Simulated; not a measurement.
**Cs: response to strain**

Aim: deform Cs (equal xx and yy strain of +2 %) and compute stress, forces and field gradients with LAPW, PAW and all-electron datasets made for the crystal.

Program: an electronic-structure code. Level of theory: DFT LDA, scalar-relativistic. These are calculated values, not measurements.

## (1) The system as given

It takes space group Im-3m (No. 229, cubic). Conventional cell: a = 6.045 Å, b = 6.045 Å, c = 6.045 Å, α = 90.00°, β = 90.00°, γ = 90.00°.

Coordinates:

```xyz
1
Lattice="-3.0225 3.0225 3.0225 3.0225 -3.0225 3.0225 3.0225 3.0225 -3.0225" Properties=species:S:1:pos:R:3 pbc="T T T"
Cs    0.0000    0.0000    0.0000
```

## (2) The deformed structure

Space group Im-3m before, I4/mmm after.

## (3) All-electron LAPW

input.yaml reads:

```yaml
crystal:
  lattice:
    - [-3.08295, 3.08295, 3.0225]
    - [3.08295, -3.08295, 3.0225]
    - [3.08295, 3.08295, -3.0225]
  atoms:
    - { symbol: Cs, position: [0.0, 0.0, 0.0] }
kpoints:
  mp_grid: { grid: [9, 9, 9] }
  band_path:
    path:
      - [0.0, 0.0, 0.0]
      - [0.0, 0.0, 0.5]
      - [-0.5, 0.5, 0.5]
      - [0.0, 0.0, 0.0]
      - [0.4902921953, 0.4902921953, -0.4902921953]
      - [-0.4902921953, 0.5097078047, 0.4902921953]
      - [-0.5, 0.5, 0.5]
      - [0.0, 0.0, 0.5]
      - [0.25, 0.25, 0.25]
    npoints: 5
scf:
  occupations: { method: fermi_dirac, width: 0.05 }
hamiltonian:
  xc: lda
  pseudopotentials: { kind: all_electron, lapw: { basis_error: 0.001 } }
output:
  forces: true
  stress: true
  eigenvalues: true
```

On the command line:

```sh
> dft run input.yaml --threads 1 --pin off --max-ram 3072MiB --backend cpu --events-out ev --progress --plain --runs-dir out
```

What it wrote (excerpt; [...] marks lines left out):

```text
LAPW: plane waves up to 3.430 Å⁻¹, error target 1.0e-3 eV per atom; small_component_spin mean_spin; Cs in spheres of 2.653 Å, 19 of its electrons in bands, Dirac shells []
[...]
Pseudopotentials: kind: all_electron
Pseudopotential: Cs, LAPW, valence charge 19, Koelling and Harmon's equation, gaussian nucleus
Functional definition: SPW92
[...]
Crystal: 1 atoms, lattice volume = 114.910 Å³
Basis set: ecut = 44.82802682506901 eV, 79 PW (Γ), exchange–correlation at level 2
Bands: 14, of which v1, the nominal top of the filled ones, is band 10 counted from 1 (9 counted from 0)
Symmetry: 16 space group operations
Space group: I4/mmm (ITA 139), of the structure as read, at distance tolerance 4.9e-5 Å
k-points: 75 of 729
[...]
SCF iter   1: F=—  HF=-211719.816813 eV  |F-HF|=—  |Δ(HF+E_count)|=         —  Δρ=7.46e-4  dr2=1.70e-3  ethr=8.93e-6  ⟨swp⟩=5.3  Hψ=7605  notcnv=0
[...]
SCF iter   7: F=-211719.816301 eV  HF=-211719.816301 eV  |F-HF|=2.94e-8  |Δ(HF+E_count)|=   6.39e-7  Δρ=4.32e-6  dr2=4.59e-8  ethr=7.06e-9  ⟨swp⟩=2.8  Hψ=3497  notcnv=0
[...]
NSCF: frozen V_eff on 41 k-points
SCF converged after 7 iterations
Free energy (F): -211719.816301 eV
[...]
E sigma→0 (E₀):  -211719.811377 eV
Entropy (-TS):   -0.009848 eV (-9.848 meV/atom)
Fermi energy:    3.091501 eV
[...]
--- Forces (eV/Å), atoms counted from 1 ---
  atom   1  Cs    -0.00000000     0.00000000     0.00000000
[...]
--- Stress (GPa, compression-positive) ---
       -0.332632      -0.000000      -0.000000
       -0.000000      -0.332632      -0.000000
       -0.000000      -0.000000      -0.333620
  P = ⅓ Tr σ = -0.3330 GPa (-3.330 kbar)
--- Band table (eV; the first three rows and the last of 75) ---
  k-point 0: bands = ["-68.1291", "-68.1291", "-68.1291", "-68.1291", "-68.1290", "-20.8077", "-7.4746", "-7.4746", "-7.4743", "1.4027", "5.4681", "5.5502", "5.5502", "6.3567"]
[...]
```

It took 4.5 s on 1 thread of Arm Neoverse V1, shared host; peak memory 0.22 GiB.

Result: pressure -0.33 GPa; no gap.

## (4) PAW on the default files

input.yaml reads:

```yaml
crystal:
  lattice:
    - [-3.08295, 3.08295, 3.0225]
    - [3.08295, -3.08295, 3.0225]
    - [3.08295, 3.08295, -3.0225]
  atoms:
    - { symbol: Cs, position: [0.0, 0.0, 0.0] }
kpoints:
  mp_grid: { grid: [9, 9, 9] }
scf:
  occupations: { method: fermi_dirac, width: 0.05 }
hamiltonian:
  xc: lda
  pseudopotentials: { kind: paw }
output:
  forces: true
  stress: true
  eigenvalues: true
  efg: { contact_densities: true }
```

On the command line:

```sh
> dft run input.yaml --threads 1 --pin off --max-ram 3072MiB --backend cpu --events-out ev --progress --plain --runs-dir out
```

What it wrote (excerpt; [...] marks lines left out):

```text
Cs: output.efg is read without spin–orbit coupling, which moves field gradients at and beside such atoms by some per cent and up to a factor of two; PAW files take it under magnetization.noncollinear and magnetization.spin_orbit
[...]
Pseudopotentials: kind: paw
Pseudopotential: Cs, paw, valence charge 9, recommended cutoff 420 eV (normal)
Functional definition: SPW92
[...]
Crystal: 1 atoms, lattice volume = 114.910 Å³
Basis set: ecut = 420 eV, 2227 PW (Γ)
Bands: 9, of which v1, the nominal top of the filled ones, is band 5 counted from 1 (4 counted from 0)
Symmetry: 16 space group operations
Space group: I4/mmm (ITA 139), of the structure as read, at distance tolerance 4.9e-5 Å
k-points: 75 of 729
[...]
SCF iter   1: F=—  HF=-5504.851087 eV  |F-HF|=—  |Δ(HF+E_count)|=         —  Δρ=1.79e-3  dr2=2.47e-3  ethr=1.77e-3  ⟨swp⟩=6.0  Hψ=5709  notcnv=0
[...]
SCF converged after 6 iterations
Free energy (F): -5504.850288 eV
[...]
E sigma→0 (E₀):  -5504.845365 eV
Entropy (-TS):   -0.009846 eV (-9.846 meV/atom)
Fermi energy:    2.001506 eV
[...]
--- Forces (eV/Å), atoms counted from 1 ---
  atom   1  Cs     0.00000000     0.00000000    -0.00000000
[...]
--- Stress (GPa, compression-positive) ---
       -0.333225       0.000000       0.000000
        0.000000      -0.333225      -0.000000
        0.000000      -0.000000      -0.334244
  P = ⅓ Tr σ = -0.3336 GPa (-3.336 kbar)
--- PAW observables at the nuclei: V_zz in 10²¹ V/m², potentials from the cell's mean, atoms counted from 1 ---
  atom   1  Cs V_zz =    +0.008721   η = 0.0000   by run symmetry: allowed
            electrostatic potential = -9367.684009 V   contact ρ = 1893272.016108 e/Å³
--- Band table (eV; the first three rows and the last of 75) ---
  k-point 0: bands = ["-21.8998", "-8.5639", "-8.5639", "-8.5636", "0.3128", "4.3785", "4.4606", "4.4606", "5.2674"]
[...]
```

Wall time 5.8 s (1 thread of Arm Neoverse V1, shared host); peak memory 0.41 GiB.

This run gives: pressure -0.33 GPa; no gap.

## (5) All-electron PAW on datasets made for the crystal

Changes to input.yaml since step 4:

```diff
@@ -13,3 +13,3 @@
   xc: lda
-  pseudopotentials: { kind: paw }
+  pseudopotentials: { kind: all_electron, datasets: crystal }
 output:
```

On the command line:

```sh
> dft run input.yaml --threads 1 --pin off --max-ram 3072MiB --backend cpu --events-out ev --progress --plain --runs-dir out
```

What it wrote (excerpt; [...] marks lines left out):

```text
[...]
Cs: output.efg is read without spin–orbit coupling, which moves field gradients at and beside such atoms by some per cent and up to a factor of two; PAW files take it under magnetization.noncollinear and magnetization.spin_orbit
[...]
Pseudopotentials: kind: all_electron
Pseudopotential: Cs, paw, valence charge 9, recommended cutoff 160 eV (normal), Koelling and Harmon's equation, gaussian nucleus
Functional definition: SPW92
[...]
Crystal: 1 atoms, lattice volume = 114.910 Å³
Basis set: ecut = 160 eV, 547 PW (Γ)
Bands: 9, of which v1, the nominal top of the filled ones, is band 5 counted from 1 (4 counted from 0)
Symmetry: 16 space group operations
Space group: I4/mmm (ITA 139), of the structure as read, at distance tolerance 4.9e-5 Å
k-points: 75 of 729
[...]
In the spheres:  the bands' charges fall short by 1.2e-6 e at most (sound up to 1e-3)
Fermi energy:    3.091481 eV
[...]
  The terms above E_closure are by the made datasets' own strengths, without shells solved beside the bands.
--- Forces (eV/Å), atoms counted from 1 ---
  atom   1  Cs    -0.00000000    -0.00000000    -0.00000000
[...]
--- Stress (GPa, compression-positive) ---
       -0.333122       0.000000       0.000000
        0.000000      -0.333122      -0.000000
        0.000000      -0.000000      -0.334135
  P = ⅓ Tr σ = -0.3335 GPa (-3.335 kbar)
--- PAW observables at the nuclei: V_zz in 10²¹ V/m², potentials from the cell's mean, atoms counted from 1 ---
  atom   1  Cs V_zz =    +0.008145   η = 0.0000   by run symmetry: allowed
            electrostatic potential = -9362.731031 V   contact ρ = 1892927.066810 e/Å³
--- Band table (eV; the first three rows and the last of 75) ---
  k-point 0: bands = ["-20.8076", "-7.4746", "-7.4746", "-7.4742", "1.4027", "5.4679", "5.5500"]
[...]
```

It took 6 s on 1 thread of Arm Neoverse V1, shared host; peak memory 0.34 GiB.

Result: pressure -0.33 GPa; no gap.

## (6) Side by side

Stress (GPa, compression positive):

```
          method     xx     yy     zz    yz    xz    xy
            LAPW  -0.33  -0.33  -0.33  0.00  0.00  0.00
             PAW  -0.33  -0.33  -0.33  0.00  0.00  0.00
crystal datasets  -0.33  -0.33  -0.33  0.00  0.00  0.00
```

```
          method  pressure (GPa)  Vzz Cs (10²¹ V/m²)  SCF cycles, all passes
            LAPW           -0.33                   –                       7
             PAW           -0.33                0.01                       6
crystal datasets           -0.33                0.01                       8
```

## (7) Summary of results

```
                                 quantity                                              value
                                 pressure  LAPW -0.33, PAW -0.33, crystal datasets -0.33 GPa
largest shear or deviatoric stress (LAPW)                                           0.00 GPa
```

The largest part of the stress beyond the pressure is 0.00 GPa in size, in the zz component. No run of the undeformed cell stands beside it, so the pressure holds what the given cell had before the change. PAW: stress within 0.01 GPa of LAPW. Crystal datasets: stress within 0.01 GPa of LAPW. Spin-orbit coupling is left out, though the cell holds Cs; in elements this heavy it can shift bands and gaps by tenths of an eV.
